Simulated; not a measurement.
# SbAs: a listed cell, distorted in several ways, part 2 of 2

How do energy, forces, pressure and gap of SbAs change under moves of single atoms, further strains and shifts, swapped elements, distortions that keep the symmetry? Each case is one self-consistent run.

DFT PBE, scalar-relativistic, plane waves, PAW. The steps go on from the part before.

### Step 5. Substitution of an element, cell strained: Sb → P

File input.yaml:

```yaml
crystal:
  lattice:
    - [1.8737867132, 1.0818312633, 3.3629312085]
    - [-1.8737867132, 1.0818312633, 3.3629312085]
    - [0.0, -2.1636625266, 3.3629312085]
  atoms:
    - { symbol: P, position: [0.5, 0.5, 0.5] }
    - { symbol: As, position: [0.0, 0.0, 0.0] }
basis:
  ecutwfc: 420
kpoints:
  mp_grid: { grid: [15, 15, 15] }
hamiltonian:
  xc: pbe
scf:
  occupations: { method: gaussian, width: 0.1 }
output:
  forces: true
  stress: true
  eigenvalues: true
```

Command:

```sh
> dft run input.yaml --threads 1 --pin off --max-ram 1331MiB --backend cpu --events-out ev --progress --plain --runs-dir out
```

The log of the run:

```text
Warning: RAYON_NUM_THREADS=1 ignored (pool sized by the plan → 1); use --threads N
Engine: dft, x86_64-unknown-linux-gnu
Pseudopotentials: kind: paw
Pseudopotential: P, paw, valence charge 5, recommended cutoff 420 eV (normal), P.paw
Pseudopotential: As, paw, valence charge 15, recommended cutoff 420 eV (normal), As.paw
Functional definition: PBE
  parameter kappa = 0.804
  parameter beta = 0.06672455060314922
  exchange = pbe_x(kappa = kappa, mu = beta*pi^2/3)
  correlation = pbe_c(beta = beta)
Crystal: 2 atoms, lattice volume = 40.902 Å³
Basis set: ecut = 420 eV, 809 PW (Γ), exchange–correlation on 54×54×54 points (8 copies of the dense FFT grid, shifted against one another)
Bands: 14, of which v1, the nominal top of the filled ones, is band 10 counted from 1 (9 counted from 0)
Symmetry: 12 space group operations
Space group: R-3m (ITA 166), of the structure as read, at distance tolerance 3.4e-5 Å
k-points: 344 of 3375
Non-local potential: P, projectors of the file, l = 0: 2, l = 1: 2, l = 2: 2
Non-local potential: As, projectors of the file, l = 0: 2, l = 1: 2, l = 2: 3, l = 3: 1
PAW form: soft (Blöchl's): semilocal exchange-correlation on the pseudo side does not see the compensation charge
PAW one-centre angular grid: P, 110 points (default); XC on 64 Gauss nodes
PAW one-centre angular grid: As, 590 points (default); XC on 64 Gauss nodes
Initial density: superposition of atomic densities (neutral atoms: chi_scale 0, normalization atom), corrected by the library's trained network
Initial wavefunctions: pseudopotential atomic-orbital guess
Functional: x = pbe(κ = 0.804, μ = 0.2195149727645171), c = pbe(β = 0.06672455060314922)
SCF iter   1: F=—  HF=-5611.247562 eV  |F-HF|=—  |Δ(HF+E_count)|=         —  Δρ=1.87e-3  dr2=2.49e-3  ethr=1.77e-3  ⟨swp⟩=5.9  Hψ=28230  notcnv=0
preconditioner: auto → Kerker (q_TF=auto, 2.422 Å⁻¹)  [metal: Δε(μ)=0.007 eV  Ē_g=9.621 eV  σ=0.100 eV  W_gap=0.04  n_scr=14 (ndim 8)  ℏωp=18.4 eV  f_vac=0.000  D(μ)=0.97/eV (n_scr^D=8)]
SCF iter   2: F=—  HF=-5611.246621 eV  |F-HF|=—  |Δ(HF+E_count)|=   9.42e-4  Δρ=1.13e-3  dr2=9.69e-4  ethr=1.25e-5  ⟨swp⟩=2.2  Hψ=9233  notcnv=0
SCF iter   3: F=—  HF=-5611.246581 eV  |F-HF|=—  |Δ(HF+E_count)|=   4.03e-5  Δρ=2.85e-4  dr2=4.75e-5  ethr=4.84e-6  ⟨swp⟩=2.7  Hψ=8323  notcnv=0
SCF iter   4: F=—  HF=-5611.246530 eV  |F-HF|=—  |Δ(HF+E_count)|=   5.03e-5  Δρ=1.47e-4  dr2=1.27e-5  ethr=2.38e-7  ⟨swp⟩=2.1  Hψ=8218  notcnv=0
SCF iter   5: F=—  HF=-5611.246532 eV  |F-HF|=—  |Δ(HF+E_count)|=   1.89e-6  Δρ=6.88e-5  dr2=2.17e-6  ethr=6.34e-8  ⟨swp⟩=2.0  Hψ=8330  notcnv=0
SCF iter   6: F=—  HF=-5611.246531 eV  |F-HF|=—  |Δ(HF+E_count)|=   8.42e-7  Δρ=2.49e-5  dr2=3.02e-7  ethr=1.09e-8  ⟨swp⟩=2.0  Hψ=8313  notcnv=0
SCF iter   7: F=-5611.246531 eV  HF=-5611.246531 eV  |F-HF|=1.67e-8  |Δ(HF+E_count)|=   1.16e-7  Δρ=5.55e-6  dr2=1.74e-8  ethr=5.00e-10  ⟨swp⟩=6.5  Hψ=23264  notcnv=0
SCF 1 converged in 7 iterations: F = -5611.246531 eV  dr2 = 1.74e-8
SCF converged after 7 iterations
Free energy (F): -5611.246531 eV
Harris-Foulkes:  -5611.246531 eV  (|F-HF|=1.67e-8)
Internal energy: -5611.241659 eV  (E = F + TS)
E sigma→0 (E₀):  -5611.244095 eV
Entropy (-TS):   -0.004872 eV (-2.436 meV/atom)
Fermi energy:    8.668830 eV
--- Per-component energies (eV) ---
  E_band       = -244.324861
  E_kinetic    = 167.085524
  E_local      = -1887.306055  (includes V_loc(G=0)·N_el)
  E_nonlocal   = -637.199807
  E_hartree    = 1012.319174
  E_xc         = -138.337029
  E_vxc        = -136.920523  (∫ρ·V_xc dr)
  E_paw        = -2403.822845  (= ΣΔE_a)
  E_vpaw       = 225.377757  (= ΣTr[D̂ρ^β])
  E_aug_tail   = 0.000012  (compensation charges beyond the density's cutoff)
  E_ewald      = -1723.980635
  E_smearing   = -0.004872  (= −TS)
  E_closure    = 0.000000  (closes the sum)
  Σ components = -5611.246531   (vs F -5611.246531, Δ=0.00e0)
--- Forces (eV/Å), atoms counted from 1 ---
  atom   1  P     -0.00000000     0.00000000     0.00000000
  atom   2  As     0.00000000     0.00000000    -0.00000000
  max |Σ_I F_I| component: 4.21e-30 eV/Å
--- Stress (GPa, compression-positive) ---
       -7.022298       0.000000      -0.000000
       -0.000000      -7.022298      -0.000000
        0.000000       0.000000     -14.145513
  P = ⅓ Tr σ = -9.3967 GPa (-93.967 kbar)
--- Band table (eV; the first three rows and the last of 344) ---
  k-point 0: bands = ["-27.3852", "-27.3817", "-27.3817", "-27.3777", "-27.3777", "-5.3289", "3.7046", "6.2037", "7.4592", "7.4592", "12.3731", "12.3731", "12.9264", "13.8552"]
  k-point 1: bands = ["-27.3852", "-27.3817", "-27.3817", "-27.3777", "-27.3775", "-5.2690", "3.4751", "6.2624", "7.4524", "7.4939", "12.0937", "12.1482", "12.6007", "14.0224"]
  k-point 2: bands = ["-27.3850", "-27.3818", "-27.3818", "-27.3777", "-27.3772", "-5.0896", "2.8796", "6.3741", "7.4397", "7.6034", "11.4577", "11.5185", "11.9795", "14.4636"]
  k-point 343: bands = ["-27.3845", "-27.3811", "-27.3810", "-27.3777", "-27.3776", "-2.7569", "-2.0897", "7.3387", "7.9278", "8.4683", "9.1956", "10.2086", "10.7142", "18.0844"]
```

Wall time 6 s (1 thread of an x86-64 CPU, shared host); peak memory 0.51 GiB.

### Step 6. A distortion that keeps the symmetry

What differs from the listed cell: strain xx, yy, zz, yz, xz, xy = +0.4, +0.4, +3.4, +0.0, +0.0, +0.0 %.

File input.yaml:

```yaml
crystal:
  lattice:
    - [2.0199343739, 1.1662096545, 3.7335959181]
    - [-2.0199343739, 1.1662096545, 3.7335959181]
    - [0.0, -2.3324193091, 3.7335959181]
  atoms:
    - { symbol: Sb, position: [0.5, 0.5, 0.5] }
    - { symbol: As, position: [0.0, 0.0, 0.0] }
basis:
  ecutwfc: 420
kpoints:
  mp_grid: { grid: [12, 12, 12] }
hamiltonian:
  xc: pbe
scf:
  occupations: { method: gaussian, width: 0.1 }
output:
  forces: true
  stress: true
  eigenvalues: true
```

Command:

```sh
> dft run input.yaml --threads 1 --pin off --max-ram 1331MiB --backend cpu --events-out ev --progress --plain --runs-dir out
```

The log of the run:

```text
Warning: RAYON_NUM_THREADS=1 ignored (pool sized by the plan → 1); use --threads N
[... 9 set-up lines as earlier in the session ...]
Crystal: 2 atoms, lattice volume = 52.771 Å³
Basis set: ecut = 420 eV, 1015 PW (Γ), exchange–correlation on 60×60×60 points (8 copies of the dense FFT grid, shifted against one another)
Bands: 19, of which v1, the nominal top of the filled ones, is band 15 counted from 1 (14 counted from 0)
[... 1 set-up line as earlier in the session ...]
Space group: R-3m (ITA 166), of the structure as read, at distance tolerance 3.8e-5 Å
k-points: 189 of 1728
[... 8 set-up lines as earlier in the session ...]
SCF iter   1: F=—  HF=-11340.422540 eV  |F-HF|=—  |Δ(HF+E_count)|=         —  Δρ=9.01e-4  dr2=6.34e-4  ethr=1.77e-3  ⟨swp⟩=5.7  Hψ=17442  notcnv=0
preconditioner: auto → Kerker (q_TF=auto, 2.483 Å⁻¹)  [metal: Δε(μ)=0.009 eV  Ē_g=8.947 eV  σ=0.100 eV  W_gap=0.05  n_scr=14 (ndim 8)  ℏωp=16.2 eV  f_vac=0.001  D(μ)=0.86/eV (n_scr^D=2)]
SCF iter   2: F=—  HF=-11340.421392 eV  |F-HF|=—  |Δ(HF+E_count)|=   1.15e-3  Δρ=3.71e-4  dr2=7.59e-5  ethr=2.11e-6  ⟨swp⟩=2.6  Hψ=8133  notcnv=0
SCF iter   3: F=—  HF=-11340.421433 eV  |F-HF|=—  |Δ(HF+E_count)|=   4.11e-5  Δρ=1.52e-4  dr2=7.19e-6  ethr=2.53e-7  ⟨swp⟩=2.0  Hψ=6425  notcnv=0
SCF iter   4: F=—  HF=-11340.421442 eV  |F-HF|=—  |Δ(HF+E_count)|=   8.34e-6  Δρ=8.11e-5  dr2=2.48e-6  ethr=2.40e-8  ⟨swp⟩=2.0  Hψ=6415  notcnv=0
SCF iter   5: F=—  HF=-11340.421445 eV  |F-HF|=—  |Δ(HF+E_count)|=   2.99e-6  Δρ=2.46e-5  dr2=4.73e-7  ethr=8.27e-9  ⟨swp⟩=2.0  Hψ=4535  notcnv=0
SCF iter   6: F=-11340.421445 eV  HF=-11340.421445 eV  |F-HF|=1.87e-8  |Δ(HF+E_count)|=   1.47e-7  Δρ=8.62e-6  dr2=5.71e-8  ethr=3.33e-10  ⟨swp⟩=5.6  Hψ=14613  notcnv=0
SCF 1 converged in 6 iterations: F = -11340.421445 eV  dr2 = 5.71e-8
SCF converged after 6 iterations
Free energy (F): -11340.421445 eV
Harris-Foulkes:  -11340.421445 eV  (|F-HF|=1.87e-8)
Internal energy: -11340.417172 eV  (E = F + TS)
E sigma→0 (E₀):  -11340.419308 eV
Entropy (-TS):   -0.004272 eV (-2.136 meV/atom)
Fermi energy:    9.662569 eV
--- Per-component energies (eV) ---
  E_band       = -412.130532
  E_kinetic    = 306.914664
  E_local      = -3266.004381  (includes V_loc(G=0)·N_el)
  E_nonlocal   = -309.295502
  E_hartree    = 1645.280093
  E_xc         = -216.663669
  E_vxc        = -174.102621  (∫ρ·V_xc dr)
  E_paw        = -6409.227901  (= ΣΔE_a)
  E_vpaw       = -260.212430  (= ΣTr[D̂ρ^β])
  E_aug_tail   = 0.000007  (compensation charges beyond the density's cutoff)
  E_ewald      = -3091.420483
  E_smearing   = -0.004272  (= −TS)
  E_closure    = -0.000000  (closes the sum)
  Σ components = -11340.421445   (vs F -11340.421445, Δ=0.00e0)
--- Forces (eV/Å), atoms counted from 1 ---
  atom   1  Sb     0.00000000     0.00000000     0.00000000
  atom   2  As     0.00000000     0.00000000    -0.00000000
  max |Σ_I F_I| component: 1.63e-29 eV/Å
--- Stress (GPa, compression-positive) ---
       -1.812050       0.000000      -0.000000
        0.000000      -1.812050       0.000000
       -0.000000       0.000000      -6.868409
  P = ⅓ Tr σ = -3.4975 GPa (-34.975 kbar)
--- Band table (eV; the first three rows and the last of 189) ---
  k-point 0: bands = ["-25.9654", "-25.9593", "-25.9593", "-25.9354", "-25.9354", "-19.5453", "-19.5391", "-19.5391", "-19.5379", "-19.5379", "-3.3510", "4.2217", "7.1261", "8.6203", "8.6203", "13.0930", "13.0930", "13.6617", "14.4246"]
  k-point 1: bands = ["-25.9653", "-25.9593", "-25.9593", "-25.9354", "-25.9353", "-19.5450", "-19.5391", "-19.5387", "-19.5382", "-19.5379", "-3.2704", "3.9790", "7.2133", "8.6069", "8.6130", "12.7166", "12.7534", "13.2547", "14.6705"]
  k-point 2: bands = ["-25.9652", "-25.9592", "-25.9592", "-25.9353", "-25.9351", "-19.5442", "-19.5390", "-19.5389", "-19.5387", "-19.5367", "-3.0302", "3.3453", "7.3927", "8.6053", "8.6239", "11.8703", "12.0195", "12.4636", "15.1310"]
  k-point 188: bands = ["-25.9651", "-25.9587", "-25.9587", "-25.9352", "-25.9352", "-19.5435", "-19.5404", "-19.5404", "-19.5365", "-19.5365", "-1.4077", "-0.4095", "9.3906", "9.3906", "10.2030", "10.2030", "10.2476", "10.9656", "18.0283"]
```

Wall time 6.3 s (1 thread of an x86-64 CPU, shared host); peak memory 0.51 GiB.

### Step 7. One atom moved

What differs from the listed cell: atom 1 (Sb) moved by 0.04 Å.

File input.yaml:

```yaml
crystal:
  lattice:
    - [2.0127488605, 1.1620610964, 3.61233]
    - [-2.0127488605, 1.1620610964, 3.61233]
    - [0.0, -2.3241221929, 3.61233]
  atoms:
    - { symbol: Sb, position: [0.5111787419, 0.4888212581, 0.5] }
    - { symbol: As, position: [0.0, 0.0, 0.0] }
basis:
  ecutwfc: 420
kpoints:
  mp_grid: { grid: [12, 12, 12] }
hamiltonian:
  xc: pbe
scf:
  occupations: { method: gaussian, width: 0.1 }
output:
  forces: true
  stress: true
  eigenvalues: true
  populations: true
```

Command:

```sh
> dft run input.yaml --threads 1 --pin off --max-ram 1331MiB --backend cpu --events-out ev --progress --plain --runs-dir out
```

The log of the run:

```text
Warning: RAYON_NUM_THREADS=1 ignored (pool sized by the plan → 1); use --threads N
[... 9 set-up lines as earlier in the session ...]
Crystal: 2 atoms, lattice volume = 50.694 Å³
Basis set: ecut = 420 eV, 1003 PW (Γ), exchange–correlation on 60×60×60 points (8 copies of the dense FFT grid, shifted against one another)
Bands: 19, of which v1, the nominal top of the filled ones, is band 15 counted from 1 (14 counted from 0)
[... 1 set-up line as earlier in the session ...]
Space group: C2 (ITA 5), of the structure as read, at distance tolerance 3.7e-5 Å
k-points: 476 of 1728 (time reversal used)
[... 8 set-up lines as earlier in the session ...]
SCF iter   1: F=—  HF=-11340.482625 eV  |F-HF|=—  |Δ(HF+E_count)|=         —  Δρ=1.28e-3  dr2=1.33e-3  ethr=1.77e-3  ⟨swp⟩=5.7  Hψ=44139  notcnv=0
preconditioner: auto → Kerker (q_TF=auto, 2.500 Å⁻¹)  [metal: Δε(μ)=0.012 eV  Ē_g=9.190 eV  σ=0.100 eV  W_gap=0.07  n_scr=14 (ndim 8)  ℏωp=16.5 eV  f_vac=0.001  D(μ)=0.82/eV (n_scr^D=0)]
SCF iter   2: F=—  HF=-11340.481586 eV  |F-HF|=—  |Δ(HF+E_count)|=   1.04e-3  Δρ=5.17e-4  dr2=1.70e-4  ethr=4.45e-6  ⟨swp⟩=2.0  Hψ=16010  notcnv=0
SCF iter   3: F=—  HF=-11340.481604 eV  |F-HF|=—  |Δ(HF+E_count)|=   1.76e-5  Δρ=2.01e-4  dr2=1.86e-5  ethr=5.68e-7  ⟨swp⟩=2.9  Hψ=13486  notcnv=0
SCF iter   4: F=—  HF=-11340.481615 eV  |F-HF|=—  |Δ(HF+E_count)|=   1.15e-5  Δρ=7.56e-5  dr2=1.68e-6  ethr=6.20e-8  ⟨swp⟩=2.0  Hψ=16097  notcnv=0
SCF iter   5: F=—  HF=-11340.481617 eV  |F-HF|=—  |Δ(HF+E_count)|=   1.52e-6  Δρ=2.99e-5  dr2=3.06e-7  ethr=5.61e-9  ⟨swp⟩=2.0  Hψ=16021  notcnv=0
SCF iter   6: F=-11340.481617 eV  HF=-11340.481617 eV  |F-HF|=8.30e-9  |Δ(HF+E_count)|=   2.16e-7  Δρ=6.25e-6  dr2=1.75e-8  ethr=3.33e-10  ⟨swp⟩=6.0  Hψ=41301  notcnv=0
SCF 1 converged in 6 iterations: F = -11340.481617 eV  dr2 = 1.75e-8
SCF converged after 6 iterations
Free energy (F): -11340.481617 eV
Harris-Foulkes:  -11340.481617 eV  (|F-HF|=8.30e-9)
Internal energy: -11340.477490 eV  (E = F + TS)
E sigma→0 (E₀):  -11340.479554 eV
Entropy (-TS):   -0.004127 eV (-2.064 meV/atom)
Fermi energy:    10.302858 eV
--- Per-component energies (eV) ---
  E_band       = -395.329410
  E_kinetic    = 308.210823
  E_local      = -3204.178087  (includes V_loc(G=0)·N_el)
  E_nonlocal   = -309.049795
  E_hartree    = 1622.584258
  E_xc         = -217.298428
  E_vxc        = -174.969055  (∫ρ·V_xc dr)
  E_paw        = -6409.427254  (= ΣΔE_a)
  E_vpaw       = -260.515587  (= ΣTr[D̂ρ^β])
  E_aug_tail   = 0.000007  (compensation charges beyond the density's cutoff)
  E_ewald      = -3131.319015
  E_smearing   = -0.004127  (= −TS)
  E_closure    = 0.000000  (closes the sum)
  Σ components = -11340.481617   (vs F -11340.481617, Δ=0.00e0)
--- Forces (eV/Å), atoms counted from 1 ---
  atom   1  Sb     0.10162227     0.00000000    -0.00000000
  atom   2  As    -0.10162312     0.00000000     0.00000000
  max |Σ_I F_I| component: 8.48e-7 eV/Å
--- Stress (GPa, compression-positive) ---
        0.215041      -0.000000      -0.000000
       -0.000000       0.059916       0.001877
       -0.000000       0.001877      -3.456382
  P = ⅓ Tr σ = -1.0605 GPa (-10.605 kbar)
--- Band table (eV; the first three rows and the last of 476) ---
  k-point 0: bands = ["-25.3724", "-25.3688", "-25.3684", "-25.3491", "-25.3490", "-18.9411", "-18.9353", "-18.9353", "-18.9351", "-18.9348", "-3.0523", "5.1425", "7.8537", "9.0346", "9.0369", "13.8462", "13.8544", "14.3009", "15.1039"]
  k-point 1: bands = ["-25.3724", "-25.3688", "-25.3684", "-25.3490", "-25.3490", "-18.9407", "-18.9354", "-18.9353", "-18.9350", "-18.9347", "-2.9690", "4.8377", "7.9358", "9.0330", "9.0883", "13.4678", "13.4904", "13.8884", "15.3332"]
  k-point 2: bands = ["-25.3722", "-25.3687", "-25.3684", "-25.3490", "-25.3487", "-18.9398", "-18.9359", "-18.9357", "-18.9353", "-18.9330", "-2.7207", "4.0794", "8.0844", "9.0351", "9.2436", "12.6191", "12.7053", "13.0974", "15.7693"]
  k-point 475: bands = ["-25.3720", "-25.3680", "-25.3677", "-25.3489", "-25.3488", "-18.9390", "-18.9381", "-18.9380", "-18.9321", "-18.9318", "-0.9409", "0.0932", "9.8006", "9.8018", "10.6734", "10.6746", "10.7691", "11.5687", "18.9084"]
--- Löwdin populations: 2 sites ---
  site symbol       q [e]
     0     Sb     14.6506
     1     As     15.2764
  spilling = 0.002433 (of n_electrons = 30.000000)
```

Run time: 30 s. Hardware: 1 thread of an x86-64 CPU, shared host; peak memory 0.75 GiB.

Site by site:

| atom | Löwdin electrons |
| --- | --- |
| Sb1 | 14.65 |
| As2 | 15.28 |

### Step 8. Changed: occupations.method tetrahedron_uncorrected, width left out

input.yaml: that of step 7 with these lines changed.

```diff
@@ -15,7 +15,6 @@
 scf:
-  occupations: { method: gaussian, width: 0.1 }
+  occupations: { method: tetrahedron_uncorrected }
 output:
   forces: true
+  eigenvalues: true
   stress: true
-  eigenvalues: true
-  populations: true
```

Command:

```sh
> dft run input.yaml --threads 1 --pin off --max-ram 1331MiB --backend cpu --events-out ev --progress --plain --runs-dir out
```

The log of the run:

```text
Warning: RAYON_NUM_THREADS=1 ignored (pool sized by the plan → 1); use --threads N
[... 9 set-up lines as earlier in the session ...]
Crystal: 2 atoms, lattice volume = 50.694 Å³
Basis set: ecut = 420 eV, 1003 PW (Γ), exchange–correlation on 60×60×60 points (8 copies of the dense FFT grid, shifted against one another)
Bands: 19, of which v1, the nominal top of the filled ones, is band 15 counted from 1 (14 counted from 0)
[... 2 set-up lines as earlier in the session ...]
k-points: 476 of 1728 (time reversal used)
[... 8 set-up lines as earlier in the session ...]
SCF iter   1: F=—  HF=-11340.452467 eV  |F-HF|=—  |Δ(HF+E_count)|=         —  Δρ=1.11e-3  dr2=4.54e-4  ethr=1.77e-3  ⟨swp⟩=6.3  Hψ=46240  notcnv=0
preconditioner: auto → Kerker (q_TF=auto, 2.500 Å⁻¹)  [metal: no gap  n_scr=14 (ndim 8)  ℏωp=16.5 eV  f_vac=0.001]
SCF iter   2: F=—  HF=-11340.451538 eV  |F-HF|=—  |Δ(HF+E_count)|=   9.29e-4  Δρ=6.26e-4  dr2=1.34e-4  ethr=1.51e-6  ⟨swp⟩=2.4  Hψ=22225  notcnv=0
SCF iter   3: F=—  HF=-11340.451576 eV  |F-HF|=—  |Δ(HF+E_count)|=   3.79e-5  Δρ=3.43e-4  dr2=4.46e-5  ethr=4.45e-7  ⟨swp⟩=3.0  Hψ=17987  notcnv=0
SCF iter   4: F=—  HF=-11340.451601 eV  |F-HF|=—  |Δ(HF+E_count)|=   2.50e-5  Δρ=8.14e-5  dr2=3.39e-6  ethr=1.49e-7  ⟨swp⟩=2.1  Hψ=13366  notcnv=0
SCF iter   5: F=—  HF=-11340.451600 eV  |F-HF|=—  |Δ(HF+E_count)|=   6.82e-7  Δρ=4.28e-5  dr2=9.78e-7  ethr=1.13e-8  ⟨swp⟩=2.0  Hψ=18092  notcnv=0
SCF iter   6: F=-11340.451600 eV  HF=-11340.451600 eV  |F-HF|=1.30e-8  |Δ(HF+E_count)|=   1.79e-7  Δρ=9.75e-6  dr2=5.96e-8  ethr=3.33e-10  ⟨swp⟩=3.0  Hψ=38647  notcnv=0
SCF 1 converged in 6 iterations: F = -11340.451600 eV  dr2 = 5.96e-8
SCF converged after 6 iterations
Free energy (F): -11340.451600 eV
Harris-Foulkes:  -11340.451600 eV  (|F-HF|=1.30e-8)
Internal energy: -11340.451597 eV  (E = F + TS)
E sigma→0 (E₀):  -11340.451600 eV
Entropy (-TS):   -0.000003 eV (-0.002 meV/atom)
Fermi energy:    10.285343 eV
--- Per-component energies (eV) ---
  E_band       = -394.967406
  E_kinetic    = 308.315461
  E_local      = -3204.532537  (includes V_loc(G=0)·N_el)
  E_nonlocal   = -309.099826
  E_hartree    = 1622.886554
  E_xc         = -217.338184
  E_vxc        = -175.017085  (∫ρ·V_xc dr)
  E_paw        = -6409.364057  (= ΣΔE_a)
  E_vpaw       = -260.396528  (= ΣTr[D̂ρ^β])
  E_aug_tail   = 0.000007  (compensation charges beyond the density's cutoff)
  E_ewald      = -3131.319015
  E_smearing   = -0.000003  (= −TS)
  E_closure    = -0.000000  (closes the sum)
  Σ components = -11340.451600   (vs F -11340.451600, Δ=0.00e0)
--- Forces (eV/Å), atoms counted from 1 ---
  atom   1  Sb     0.18030793    -0.00000000    -0.00000000
  atom   2  As    -0.18030421     0.00000000     0.00000000
  max |Σ_I F_I| component: 3.72e-6 eV/Å
--- Stress (GPa, compression-positive) ---
        1.168101      -0.000000      -0.000000
       -0.000000       1.016511       0.049851
       -0.000000       0.049852      -4.610106
  P = ⅓ Tr σ = -0.8085 GPa (-8.085 kbar)
--- Band table (eV; the first three rows and the last of 476) ---
  k-point 0: bands = ["-25.3238", "-25.3207", "-25.3205", "-25.3022", "-25.3021", "-18.9631", "-18.9567", "-18.9560", "-18.9552", "-18.9551", "-3.0437", "5.1500", "7.8624", "9.0447", "9.0463", "13.8472", "13.8556", "14.3040", "15.1057"]
  k-point 1: bands = ["-25.3238", "-25.3207", "-25.3205", "-25.3022", "-25.3021", "-18.9627", "-18.9568", "-18.9562", "-18.9552", "-18.9546", "-2.9603", "4.8451", "7.9446", "9.0424", "9.0976", "13.4699", "13.4916", "13.8914", "15.3349"]
  k-point 2: bands = ["-25.3236", "-25.3206", "-25.3204", "-25.3022", "-25.3018", "-18.9617", "-18.9572", "-18.9569", "-18.9554", "-18.9530", "-2.7116", "4.0861", "8.0935", "9.0444", "9.2512", "12.6223", "12.7065", "13.1006", "15.7704"]
  k-point 475: bands = ["-25.3235", "-25.3199", "-25.3197", "-25.3020", "-25.3019", "-18.9610", "-18.9582", "-18.9582", "-18.9533", "-18.9528", "-0.9193", "0.0861", "9.8180", "9.8199", "10.6666", "10.6682", "10.7723", "11.5771", "18.9169"]
```

Run time: 23 s. Hardware: 1 thread of an x86-64 CPU, shared host; peak memory 0.75 GiB.

| run | ending | energy change | pressure (GPa) | gap (eV) | force (eV/Å) | cycles | time |
| --- | --- | --- | --- | --- | --- | --- | --- |
| step 7 | converged | 0 | -1.1 | 0.00 | 0.10 | 6 | 30 s |
| variant | converged | +14.0 meV/atom (σ→0) | -0.8 | 0.00 | 0.18 | 6 | 23 s |

Changing the smearing moves the energy by +14.0 meV/atom (σ→0 values), and the largest force goes from 0.10 to 0.18 eV/Å.

### Step 9. All points side by side

This closing draws on all 2 parts.

| step | case | energy (meV/atom) | pressure (GPa) | largest force (eV/Å) | gap on the mesh (eV) |
| --- | --- | --- | --- | --- | --- |
| 2 | a change within a subgroup | +0.0 | -2.0 | 0.00 | 0.00 |
| 5 | substitution of an element, cell strained: Sb → P | n/a | -9.4 | 0.00 | 0.00 |
| 6 | a distortion that keeps the symmetry | +37.8 | -3.5 | 0.00 | 0.00 |
| 7 | one atom moved | +7.7 | -1.1 | 0.10 | 0.00 |

Energies are counted from step 2, with the smearing taken to zero. Other atoms or functionals have another zero of energy (n/a). A gap of 0.00 means none on the mesh at this level.

What this shows: Among the distorted cells of the listed formula and level the largest force, 0.10 eV/Å, comes in step 7, shared by 2 atoms. The distorted cells of the listed formula and level show no gap on the mesh. Spin-orbit coupling is left out for Sb.
